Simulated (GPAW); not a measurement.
The system is Zr3S2.

```xyz
5
Lattice="2.9025 1.6758 3.4878 -2.9025 1.6758 3.4878 0.0000 -3.3516 3.4878" Properties=species:S:1:pos:R:3 pbc="T T T"
Zr    0.9832    1.7029    5.2317
Zr    0.9832   -1.7029    5.2317
Zr   -1.9663    0.0000    5.2317
S     0.0000    0.0000    6.9583
S     0.0000    0.0000    3.5050
```

The cell comes from a database or a generator and needn't be the stable form of this composition.

| Item | Value |
| --- | --- |
| Program | GPAW 26.7.0 |
| Task | relaxation of cell and atoms |
| Functional | PBEsol |
| Dispersion | D4 |
| Potentials or basis | PAW data sets generated in the run's folder for this functional |
| Cutoff | 600 eV |
| Basis | pw |
| k mesh | 4 × 4 × 4 |
| Occupations | fermi-dirac, width 0.05 eV |
| Spin | no spin polarisation |

At the start: pressure -6.8 GPa; volume 20.36 Å³/atom.

**Question.** Where does the relaxation end?

**Answer.** Over 11 steps the energy falls by 24.4 meV/atom and the volume is 19.22 Å³/atom (-5.6 %); space group R32 (No. 155, to 0.05 Å).

The path:
```csv
step,energy change (eV),largest force (eV/Å),pressure (GPa),volume (Å³)
1,0.0000,0.1270,-6.83,101.79
2,-0.0301,0.0874,-6.01,101.03
3,-0.1172,0.1821,0.28,96.11
4,-0.1190,0.1280,-0.15,96.38
5,-0.1203,0.0582,-0.28,96.42
6,-0.1208,0.0593,-0.15,96.29
7,-0.1210,0.0633,-0.03,96.18
8,-0.1213,0.0509,0.11,96.05
9,-0.1215,0.0229,0.16,95.99
10,-0.1217,0.0067,0.09,96.03
11,-0.1218,0.0100,0.02,96.08
```

Final structure:
```
CELL_PARAMETERS angstrom
2.84423 1.64211 3.42851
-2.84423 1.64211 3.42851
0.00000 -3.28423 3.42851
ATOMIC_POSITIONS crystal
Zr 0.83962 0.50000 0.16038
Zr 0.50000 0.16038 0.83962
Zr 0.16038 0.83962 0.50000
S 0.66444 0.66444 0.66444
S 0.33556 0.33556 0.33556
```

Caveat: the real-space grid changes only in steps as the cell moves; pairwise dispersion overbinds metals, which lowers pressure and volume.

The PBEsol+D4 cell relaxation behind this (5 atoms in its input) took 3.2 min (wall time) on one thread of Intel Xeon 6975P-C (Granite Rapids). The host was shared, so the time is rough.
